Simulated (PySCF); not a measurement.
# Neon: the same states on changed settings

An exercise on one series of results from a longer session: the logs are not shown, and one member is left open.

Program: PySCF 2.14.0. Level of theory: unrestricted determinants in a Gaussian basis, no spin-orbit coupling in the energies. These are calculated values, not measurements, unless marked.

### The system

| Quantity | Value |
| --- | --- |
| Element | neon (Z = 10) |
| Basis | jorge-DZP-DKH |
| Hamiltonian | the spin-free X2C one-electron Hamiltonian (Gaussian nucleus) |
| State 1 | Ne²⁺: [He] 2s2 2p4, high-spin 3P determinant |
| State 2 | Ne³⁺: [He] 2s2 2p3, high-spin 4S determinant |
| Methods | UHF, TPSS, r2SCAN, MP2, CCSD(T) |
| Core shells frozen in the correlated runs | valence: 1s2 (for Ne²⁺) |

The outer shells:

Ne2+ [He] 2s2 2p4
```
[He] core
2s [↑↓]
2p [↑↓][↑ ][↑ ]
```

Ne3+ [He] 2s2 2p3
```
[He] core
2s [↑↓]
2p [↑ ][↑ ][↑ ]
```

The sound run (jorge-DZP-DKH, the spin-free X2C one-electron Hamiltonian (Gaussian nucleus), symmetry-adapted start, fine grid, valence correlation) gave:

```csv
species,method,energy (hartree)
Ne²⁺,UHF,-126.48488
Ne²⁺,TPSS,-126.78872
Ne²⁺,r2SCAN,-126.73592
Ne²⁺,MP2 (valence),-126.56949
Ne²⁺,CCSD(T) (valence),-126.58151
Ne³⁺,UHF,-124.19432
Ne³⁺,TPSS,-124.41725
Ne³⁺,r2SCAN,-124.37811
Ne³⁺,MP2 (valence),-124.25949
Ne³⁺,CCSD(T) (valence),-124.27143
```

The runs were made by one driver on top of PySCF. The scripts below sum up each run's settings (the driver also hands on starting orbitals that pick excited configurations, and frozen orbitals as a list rather than a count), and the logs come from the driver's own runs.

The first run:

It was started by

```console
> OMP_NUM_THREADS=1 python atomrun2.py TASK.json OUT
```

The input, input.py:

```python
from pyscf import gto, scf, dft, mp, cc
import basis_set_exchange as bse
mol = gto.M(atom="Ne 0 0 0", charge=2, spin=2, symmetry="D2h",
            basis=gto.basis.parse(bse.get_basis("jorge-DZP-DKH", elements=["Ne"], fmt="nwchem", header=False)),
            nucmod="G")
mf = scf.UHF(mol).sfx2c1e()
mf.irrep_nelec = {'Ag': (2, 2), 'B1u': (1, 0), 'B2u': (1, 1), 'B3u': (1, 0)}
mf.init_guess = "1e"
mf.max_cycle = 50
mf.kernel()
```

Steps of the session up to this table: Changed run, Ne²⁺, method by method; Changed run, Ne³⁺.

One of the session's tables, all rows but one given; the rest of the session is left out.

Ionisation energy of Ne²⁺:

| method | sound run (eV) |
| --- | --- |
| UHF | 62.329 |
| TPSS | 64.531 |
| r2SCAN | 64.159 |
| MP2 | ? |
| SCS-MP2 | 62.847 |
| CCSD | 62.851 |
| CCSD(T) | 62.860 |

Estimate the missing values for MP2.

The run gave: sound run (eV): 62.858. In the column «sound run (eV)» it lies between CCSD (62.851) and CCSD(T) (62.860).

Timing: 16 of the runs behind this (PySCF) took 0.03 to 0.2 s of wall time each (median 0.12 s), on one thread of Intel Xeon 6975P-C. The hosts were shared with other jobs, which can slow a run. Work shared with other runs, such as the integrals, isn't counted.
